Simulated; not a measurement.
# SnO2 (P4_2/mnm): V in place of Sn, part 2 of 3

What happens around V in place of Sn in SnO2 (P4_2/mnm)? The defect sits in a supercell of 24 host atoms, whose cell is held, in several charge states.

DFT PBE, scalar-relativistic, plane waves, PAW. The steps go on from the part before.

## 6. More of the same log: V_Sn, charge +0, atoms relaxed at the host's cell

The log, continued:

```text
SCF iter   3: F=—  HF=-54161.669555 eV  |F-HF|=—  |Δ(HF+E_count)|=   1.14e-4  Δρ=1.07e-4 (↑1.07e-4 ↓6.01e-5)  dr2=9.40e-5  dr2_m=3.80e-6  M=0.935 μB ∫|m|=1.226 μB  β_m=0.40  ethr=4.27e-8  ⟨swp⟩=2.0  Hψ=3255  notcnv=0  defer=316
SCF iter   4: F=—  HF=-54161.669549 eV  |F-HF|=—  |Δ(HF+E_count)|=   5.19e-6  Δρ=6.79e-5 (↑6.79e-5 ↓3.65e-5)  dr2=3.44e-5  dr2_m=1.30e-6  M=0.939 μB ∫|m|=1.228 μB  β_m=0.37  ethr=4.27e-8  ⟨swp⟩=2.0  Hψ=3223  notcnv=0  defer=316
SCF iter   5: F=—  HF=-54161.669547 eV  |F-HF|=—  |Δ(HF+E_count)|=   2.44e-6  Δρ=1.80e-5 (↑1.80e-5 ↓1.39e-5)  dr2=2.77e-6  dr2_m=4.81e-8  M=0.938 μB ∫|m|=1.228 μB  β_m=0.54  ethr=1.66e-8  ⟨swp⟩=1.9  Hψ=1956  notcnv=0  defer=316
SCF iter   6: F=—  HF=-54161.669547 eV  |F-HF|=—  |Δ(HF+E_count)|=   1.94e-8  Δρ=5.33e-6 (↑5.33e-6 ↓4.71e-6)  dr2=3.11e-7  dr2_m=2.05e-9  M=0.938 μB ∫|m|=1.227 μB  β_m=0.52  ethr=1.34e-9  ⟨swp⟩=2.1  Hψ=2477  notcnv=0  defer=316
SCF iter   7: F=-54161.669547 eV  HF=-54161.669547 eV  |F-HF|=9.54e-9  |Δ(HF+E_count)|=   4.48e-9  Δρ=1.48e-6 (↑1.48e-6 ↓1.47e-6)  dr2=2.21e-8  dr2_m=1.82e-10  M=0.938 μB ∫|m|=1.227 μB  ethr=4.83e-11  ⟨swp⟩=13.2  Hψ=13413  notcnv=0
SCF 5 converged in 7 iterations: F = -54161.669547 eV  dr2 = 2.21e-8
relax step   5: F+E_penalty+E_count = -54161.66954690 eV  Δ(F+E_penalty+E_count) = -6.321e-4 eV  max|allowed force component| = 1.928e-2 eV/Å  Δτ_max = 0.0040 Å  (7 SCF iters, accepted)
SCF converged after 7 iterations
Magnetization: 0.9375 μB (103.9688 up, 103.0312 down)
Absolute magnetization: 1.2234 μB (∫|ρ↑−ρ↓|, with the PAW one-centre terms)
Spin contamination: 0.0227 ħ² per cell (⟨S²⟩ above its minimum at these occupations)
Per-site moments (μB) at R_I (Å): [(0.7602956249227911, 0.8126675625584032), (0.007505415079125888, 0.8657488294082727), (6.133611376855795e-5, 0.8590047524542851), (0.007505415079125969, 0.8657488294082724), (0.0027485849531371813, 0.8583977037064946), (0.002748584953137006, 0.8583977037064949), (-0.00016877752258298394, 0.8628001564312736), (-0.0001687775225831177, 0.8628001564312732), (-0.01810962973152953, 0.8321713147957752), (0.005218016028810379, 0.8648991092689939), (0.0004248820111649032, 0.8583977037064946), (0.005218016028810357, 0.8648991092689942), (-0.018109629731529447, 0.8321713147957752), (0.00521801602881039, 0.8648991092689944), (0.00042488201116489883, 0.8583977037064955), (0.005218016028810387, 0.8648991092689938), (-0.018728767994718464, 0.8126675625584032), (-0.018728767994718575, 0.8126675625584033), (0.0010077714977315528, 0.8628001564312736), (0.0010077714977314424, 0.8628001564312734), (-0.018728767994718516, 0.8126675625584036), (-0.018728767994718436, 0.8126675625584033), (0.0010077714977315155, 0.862800156431274), (0.0010077714977316404, 0.8628001564312732)]
Free energy (F): -54161.669547 eV
Harris-Foulkes:  -54161.669547 eV  (|F-HF|=9.54e-9)
Internal energy: -54161.668712 eV  (E = F + TS)
E sigma→0 (E₀):  -54161.669130 eV
Entropy (-TS):   -0.000835 eV (-0.035 meV/atom)
Fermi energy:    9.523982 eV
--- Per-component energies (eV) ---
  E_band       = -842.371867
  E_kinetic    = 4443.150679
  E_local      = -12389.112689  (includes V_loc(G=0)·N_el)
  E_nonlocal   = 511.974565
  E_hartree    = 6137.103878
  E_xc         = -3961.361460
  E_vxc        = -2314.988424  (∫ρ·V_xc dr)
  E_paw        = -32668.999413  (= ΣΔE_a)
  E_vpaw       = -3367.639117  (= ΣTr[D̂ρ^β])
  E_aug_tail   = 0.039505  (compensation charges beyond the density's cutoff)
  E_ewald      = -16234.463777
  E_smearing   = -0.000835  (= −TS)
  E_closure    = 0.000000  (closes the sum)
  Σ components = -54161.669547   (vs F -54161.669547, Δ=0.00e0)
--- Forces (eV/Å), atoms counted from 1 ---
  atom   1  V     -0.00000000     0.00000000     0.00000000
  atom   2  Sn     0.00000000     0.00000000     0.01732503
  atom   3  Sn    -0.00000000    -0.00000000     0.00000000
  atom   4  Sn     0.00000000    -0.00000000    -0.01732503
  atom   5  Sn    -0.00000000     0.00000000    -0.00151387
  atom   6  Sn    -0.00000000     0.00000000     0.00151387
  atom   7  Sn     0.00000000     0.00000000     0.01927955
  atom   8  Sn     0.00000000     0.00000000    -0.01927955
  atom   9  O     -0.01047796     0.01047796     0.00000000
  atom  10  O     -0.00264626     0.00264626    -0.00021394
  atom  11  O      0.00063049    -0.00063049     0.00000000
  atom  12  O     -0.00264626     0.00264626     0.00021394
  atom  13  O      0.01047796    -0.01047796     0.00000000
  atom  14  O      0.00264626    -0.00264626    -0.00021394
  atom  15  O     -0.00063049     0.00063049     0.00000000
  atom  16  O      0.00264626    -0.00264626     0.00021394
  atom  17  O      0.00514232     0.00514232     0.00710721
  atom  18  O      0.00514232     0.00514232    -0.00710721
  atom  19  O     -0.00151737    -0.00151737    -0.00498945
  atom  20  O     -0.00151737    -0.00151737     0.00498945
  atom  21  O     -0.00514232    -0.00514232     0.00710721
  atom  22  O     -0.00514232    -0.00514232    -0.00710721
  atom  23  O      0.00151737     0.00151737    -0.00498945
  atom  24  O      0.00151737     0.00151737     0.00498945
  max |Σ_I F_I| component: 1.04e-17 eV/Å
--- Band table (eV; the first three rows and the last of 16) ---
  k-point 0 ↑: bands = ["-56.2880", "-30.2007", "-30.0380", "-29.9396", "-12.5475", "-12.4212", "-12.2660", "-12.1882", "-12.1618", "-12.1387", "-12.1358", "-12.1313", "-12.0617", "-12.0566", "-11.9638", "-11.9427", "-11.8424", "-11.7762", "-11.7719", "-11.7261", "-11.7084", "-11.7081", "-11.6915", "-11.6849", "-11.6769", "-11.6502", "-11.6475", "-11.6423", "-11.6405", "-11.6356", "-11.6302", "-11.6228", "-11.6215", "-11.6075", "-11.6013", "-11.5994", "-11.5982", "-11.5849", "-11.5572", "-10.0651", "-8.8236", "-8.6527", "-8.6138", "-8.5679", "-8.4855", "-8.3546", "-8.3448", "-8.2750", "-8.1620", "-7.9934", "-7.8227", "-7.7475", "-7.4248", "-7.2127", "-7.1615", "0.5893", "1.4455", "1.5300", "1.5807", "1.7489", "1.9494", "3.4003", "4.1586", "4.2550", "4.3880", "4.5662", "4.5889", "4.6550", "4.7017", "4.7131", "4.8254", "5.0822", "5.1859", "5.2883", "5.3321", "5.3375", "5.4877", "5.4903", "5.5522", "5.5855", "5.8826", "5.9369", "6.1694", "6.1960", "6.3715", "6.6403", "6.6882", "6.8056", "6.8741", "6.9897", "7.2382", "7.2718", "7.3274", "7.4314", "7.5520", "7.6090", "7.6669", "7.6938", "7.6954", "7.7198", "7.7770", "7.8019", "8.4608", "9.4284", "9.5999", "10.2204", "10.4174", "11.2515", "12.6954", "12.8991", "12.9290", "13.4505", "13.4967", "13.8321", "14.0039", "14.6106", "14.6754", "16.6555", "16.6778", "16.9939", "17.1002", "17.5166", "17.9498", "18.1300", "18.2054", "18.4673", "18.4856", "18.5059", "18.7271"]
  k-point 1 ↑: bands = ["-56.2880", "-30.2007", "-30.0380", "-29.9397", "-12.4613", "-12.4004", "-12.3417", "-12.2711", "-12.2691", "-12.2680", "-12.1307", "-12.0596", "-12.0046", "-11.9632", "-11.9068", "-11.8399", "-11.8358", "-11.8311", "-11.7781", "-11.7501", "-11.7210", "-11.7011", "-11.6812", "-11.6715", "-11.6638", "-11.6634", "-11.6573", "-11.6398", "-11.6359", "-11.6358", "-11.6227", "-11.6216", "-11.6185", "-11.6131", "-11.6062", "-11.6051", "-11.5990", "-11.5843", "-11.5577", "-9.9075", "-9.3967", "-8.7797", "-8.6102", "-8.4978", "-8.4340", "-8.3838", "-8.3364", "-8.1356", "-8.0515", "-7.7923", "-7.7530", "-7.5369", "-7.4402", "-7.3423", "-7.2921", "0.5883", "0.7808", "1.0077", "1.4895", "2.3872", "2.8736", "3.7016", "3.7254", "3.9727", "4.2646", "4.6453", "4.7026", "4.7065", "4.8677", "4.8925", "4.9307", "5.0030", "5.0794", "5.3281", "5.4079", "5.4295", "5.5070", "5.6923", "5.7198", "5.7336", "5.8735", "6.0442", "6.0764", "6.1175", "6.2681", "6.3479", "6.3776", "6.4783", "6.6203", "7.0069", "7.1151", "7.2121", "7.4861", "7.4862", "7.5491", "7.5863", "7.6232", "7.6388", "7.7155", "7.7572", "7.7850", "7.7912", "8.2724", "9.3074", "10.2608", "10.4010", "10.7254", "11.1825", "12.5723", "12.6841", "12.7672", "12.8197", "13.3394", "13.9204", "14.3354", "15.4936", "15.6031", "15.7495", "16.1010", "16.8501", "17.0278", "17.2339", "17.3741", "17.6231", "17.6779", "18.3001", "18.5015", "18.7617", "19.0445"]
  k-point 2 ↑: bands = ["-56.2880", "-30.2007", "-30.0380", "-29.9397", "-12.4767", "-12.4162", "-12.3948", "-12.3096", "-12.2731", "-12.2136", "-12.0966", "-12.0644", "-11.9864", "-11.9668", "-11.8702", "-11.8294", "-11.8270", "-11.8021", "-11.7710", "-11.7487", "-11.7204", "-11.7015", "-11.6803", "-11.6694", "-11.6643", "-11.6593", "-11.6542", "-11.6429", "-11.6404", "-11.6323", "-11.6260", "-11.6217", "-11.6156", "-11.6149", "-11.6065", "-11.6050", "-11.5946", "-11.5864", "-11.5577", "-9.8585", "-9.2355", "-8.9634", "-8.8707", "-8.6991", "-8.4344", "-8.4298", "-8.3523", "-8.2372", "-8.1950", "-7.7058", "-7.5837", "-7.4597", "-7.3001", "-7.2380", "-7.1501", "0.9126", "1.1422", "1.4430", "1.6992", "2.0065", "2.3968", "3.2442", "3.6408", "3.9426", "4.0634", "4.1435", "4.1899", "4.3163", "4.6497", "4.6928", "4.7891", "4.8434", "5.0634", "5.1990", "5.2280", "5.4380", "5.5748", "5.6376", "5.6388", "5.8331", "6.0043", "6.2781", "6.3442", "6.5000", "6.5855", "6.7500", "6.8914", "6.9705", "6.9912", "7.1039", "7.2172", "7.2856", "7.3070", "7.3285", "7.4010", "7.4353", "7.4621", "7.6146", "7.6618", "7.7618", "7.8098", "7.9306", "8.2399", "9.4265", "10.2563", "10.3874", "10.7714", "11.3953", "12.1483", "12.8524", "13.1715", "13.4468", "13.6214", "13.7919", "14.2433", "15.1792", "15.1919", "16.1564", "16.3018", "16.3441", "16.7011", "17.3221", "17.4164", "17.7158", "18.0786", "18.2847", "18.2950", "18.6195", "18.7235"]
  k-point 7 ↓: bands = ["-55.3332", "-29.7740", "-28.9096", "-28.6702", "-12.5348", "-12.4283", "-12.4142", "-12.3135", "-12.2620", "-12.2056", "-12.1227", "-12.0358", "-11.9160", "-11.9075", "-11.8524", "-11.8369", "-11.7857", "-11.7832", "-11.7720", "-11.7340", "-11.7124", "-11.7063", "-11.6908", "-11.6878", "-11.6615", "-11.6482", "-11.6465", "-11.6410", "-11.6397", "-11.6362", "-11.6254", "-11.6248", "-11.6179", "-11.6000", "-11.5972", "-11.5939", "-11.5869", "-11.5829", "-11.5573", "-9.7524", "-9.0843", "-9.0261", "-8.9863", "-8.9412", "-8.8357", "-8.7146", "-8.5498", "-8.0083", "-7.7665", "-7.6986", "-7.4761", "-7.3623", "-7.2686", "-7.2469", "-7.1327", "1.2978", "1.5743", "1.6881", "1.9117", "1.9606", "2.0665", "3.0170", "3.4742", "3.5594", "3.6928", "3.9202", "3.9475", "4.1790", "4.4239", "4.5090", "4.7070", "4.8970", "5.1448", "5.1711", "5.2947", "5.3334", "5.5666", "5.6896", "6.0025", "6.0887", "6.2385", "6.4088", "6.5333", "6.6655", "6.8118", "6.8269", "6.9150", "7.0225", "7.0400", "7.1484", "7.1519", "7.2015", "7.2562", "7.2914", "7.3325", "7.4411", "7.4963", "7.6212", "7.6996", "7.7165", "7.7763", "7.8205", "8.0398", "10.6620", "10.7652", "11.1535", "11.4465", "12.4868", "12.4987", "13.1071", "13.2712", "13.5570", "13.6138", "13.8519", "14.2159", "15.0179", "15.2040", "16.3851", "16.5320", "16.6325", "16.7095", "16.8254", "17.1901", "17.5738", "17.6677", "17.6691", "18.1189", "18.4699", "18.8721"]
--- Relaxed structure (5 steps of the walk, 5 accepted, 0 SCFs on fresh bases) ---
  F+E_penalty+E_count = -54161.66954690 eV   max|allowed force component| = 1.928e-2 eV/Å
  atoms:
    - { symbol: V, position: [0.6249999999999999, 0.12499999999999996, 0.24999999999999997] }
    - { symbol: Sn, position: [0.8716086230816945, 0.3716086230816945, 0.743217246163389] }
    - { symbol: Sn, position: [0.12499999999999996, 0.6249999999999999, 0.24999999999999997] }
    - { symbol: Sn, position: [0.3783913769183055, 0.8783913769183055, 0.756782753836611] }
    - { symbol: Sn, position: [0.5014942686076596, 0.5014942686076596, 0.002988537215319311] }
    - { symbol: Sn, position: [0.7485057313923403, 0.7485057313923403, 0.49701146278468067] }
    - { symbol: Sn, position: [0.0011018702859154413, 1.0011018702859154, 0.0022037405718308826] }
    - { symbol: Sn, position: [0.2488981297140845, 0.2488981297140845, 0.497796259428169] }
    - { symbol: O, position: [0.9205149102766805, 0.12499999999999999, 0.24999999999999997] }
    - { symbol: O, position: [0.18277322989922004, 0.375419546187281, 0.7508390923745621] }
    - { symbol: O, position: [0.43004381469946246, 0.625, 0.24999999999999997] }
    - { symbol: O, position: [0.6819341375246577, 0.8745804538127189, 0.7491609076254377] }
    - { symbol: O, position: [0.3294850897233193, 0.125, 0.24999999999999997] }
    - { symbol: O, position: [0.5680658624753421, 0.3754195461872811, 0.7508390923745621] }
    - { symbol: O, position: [0.8199561853005377, 0.625, 0.24999999999999997] }
    - { symbol: O, position: [0.06722677010077982, 0.8745804538127188, 0.7491609076254377] }
    - { symbol: O, position: [0.5087523996948359, 0.19485902593151003, 0.017504799389671956] }
    - { symbol: O, position: [0.741247600305164, 0.4273542265418381, 0.482495200610328] }
    - { symbol: O, position: [-0.0008600374781253801, 0.6927709634680791, -0.0017200749562507603] }
    - { symbol: O, position: [0.25086003747812535, 0.9444910384243299, 0.5017200749562508] }
    - { symbol: O, position: [0.508752399694836, 0.8226457734581618, 0.017504799389671956] }
    - { symbol: O, position: [0.741247600305164, 0.05514097406848992, 0.482495200610328] }
    - { symbol: O, position: [-0.0008600374781253803, 0.30550896157567015, -0.0017200749562507607] }
    - { symbol: O, position: [0.25086003747812535, 0.5572290365319208, 0.5017200749562508] }
--- Löwdin populations: 24 sites ---
  site symbol       q [e]    m [muB]
     0      V     11.5454     0.9811
     1     Sn     12.3166     0.0242
     2     Sn     12.2894     0.0007
     3     Sn     12.3166     0.0242
     4     Sn     12.3024     0.0078
     5     Sn     12.3024     0.0078
     6     Sn     12.3066     0.0004
     7     Sn     12.3066     0.0004
     8      O      6.7499    -0.0227
     9      O      6.7897     0.0053
    10      O      6.7889     0.0005
    11      O      6.7897     0.0053
    12      O      6.7499    -0.0227
    13      O      6.7897     0.0053
    14      O      6.7889     0.0005
    15      O      6.7897     0.0053
    16      O      6.7357    -0.0240
    17      O      6.7357    -0.0240
    18      O      6.7911     0.0009
    19      O      6.7911     0.0009
    20      O      6.7357    -0.0240
    21      O      6.7357    -0.0240
    22      O      6.7911     0.0009
    23      O      6.7911     0.0009
  spilling = 0.004687 (of n_electrons = 207.000000)
```

Run time: 56 s. Hardware: 8 threads of Arm Neoverse V1, shared host; peak memory 1.8 GiB.

Relaxation path:

```csv
step,energy from step 1 (eV/cell),largest force component (eV/Å)
1,0.0000,1.2625
2,-0.4844,0.4062
3,-0.5323,0.3446
4,-0.5380,0.0615
5,-0.5387,0.0193
```

Step 1 is the start.

The largest move, 0.12 Å, is shared by several atoms, O22 among them.

Result: free energy -54161.670 eV, no gap on the mesh, cell moment 0.94 μB.

Density in a lattice plane of the grid's cell (edges 6.83 and 6.83 Å, at 0.250 of the third edge), which holds V and Sn and O.

Ten even steps from ' ' (0.03 e/Å³) to '@' (13.92 e/Å³):
```
                                                
                                                
                                                
                                                
                                                
  ..::--::..      ..::..              ..::..    
  ::**@@**::    ..::====::          ::====::    
  ::##@@**::    ..::====::          ::====::..  
  ..::--::..      ..::..              ..::..    
                                                
                                                
                                                
                                                
                                                
                                                
              ......        ::==::        ..::..
..          ..--==--..    ::##@@##::    ..--==--
..          ..--==--..    ::##@@##::    ..--==--
              ..::..        ::==::        ..::..
                                                
```
Columns run along the first of these edges and rows up along the second, over one cell in 24 and 20 even steps from the bottom left corner. Atoms in the plane (fractional): V at (0.62, 0.12), Sn at (0.12, 0.62), O at (0.92, 0.12), O at (0.43, 0.63), O at (0.33, 0.12), O at (0.82, 0.63).

ELF in the same plane.

Ten even steps from '0' (0.00) to '9' (0.85):
```
100000234320001110002343
000000000000000000000000
000000000000000000000000
011111001343100000134310
122222125898731013789852
221012238999962026999983
210001249866873137865894
210001249856873137865894
221012238999962026999983
122222125898731013789852
011111001343200000234310
000000000000000000000000
000000000000000000000000
200000234320001110002343
631013689862013431026898
952025999994148984159999
972127875895278887259857
972127875895278887259857
951025899994147874159999
630013689862013431026898
```
Columns run along the first of these edges and rows up along the second, over one cell in 24 and 20 even steps from the bottom left corner. Atoms in the plane (fractional): V at (0.62, 0.12), Sn at (0.12, 0.62), O at (0.92, 0.12), O at (0.43, 0.63), O at (0.33, 0.12), O at (0.82, 0.63).

Both are smooth fields of the valence electrons: close to the nuclei they are not physical.

Spin density (up less down) in a lattice plane of the grid's cell (edges 6.83 and 6.83 Å, at 0.250 of the third edge), which holds V and Sn and O.

Values in e/Å³, 12 rows by 12 columns:
```
 0.00  0.00  0.00  0.00  0.00  0.00  0.01  0.02  0.02  0.01  0.00  0.00
 0.00  0.00  0.00  0.00  0.00  0.00  0.00  0.00  0.00  0.00  0.00  0.00
 0.00  0.00  0.00  0.00  0.00  0.00  0.00  0.00  0.00  0.00  0.00  0.00
 0.00  0.00  0.00  0.00  0.00  0.00  0.00  0.00  0.00  0.00  0.00  0.00
 0.00  0.00  0.00  0.00  0.00  0.00  0.00  0.00  0.00  0.00  0.00  0.00
 0.00  0.00  0.00  0.00  0.00  0.00  0.00  0.00  0.00  0.00  0.00  0.00
 0.00  0.00  0.00  0.00  0.00  0.00  0.00  0.00  0.00  0.00  0.00  0.00
 0.00  0.00  0.00  0.00  0.00  0.00  0.01  0.02  0.02  0.01  0.00  0.00
 0.00  0.00  0.00  0.00  0.00  0.00  0.02  0.21  0.22  0.02  0.00  0.00
-0.01  0.00  0.00 -0.01 -0.02 -0.01  0.01  0.54  0.55  0.01 -0.01 -0.03
-0.01  0.00  0.00 -0.01 -0.03 -0.01  0.00  0.54  0.53  0.01 -0.01 -0.03
 0.00  0.00  0.00  0.00  0.00  0.00  0.02  0.21  0.20  0.02  0.00  0.00
```
Columns run along the first of these edges and rows up along the second, over one cell in 12 and 12 even steps from the bottom left corner. Atoms in the plane (fractional): V at (0.62, 0.12), Sn at (0.12, 0.62), O at (0.92, 0.12), O at (0.43, 0.63), O at (0.33, 0.12), O at (0.82, 0.63).

The highest ELF values outside the cores: 0.87 beside O, off the lines to its neighbours, 0.6 Å from O; 0.85 in the shell around O, 0.6 Å from O.

(Part 2 of 3 ends here.)
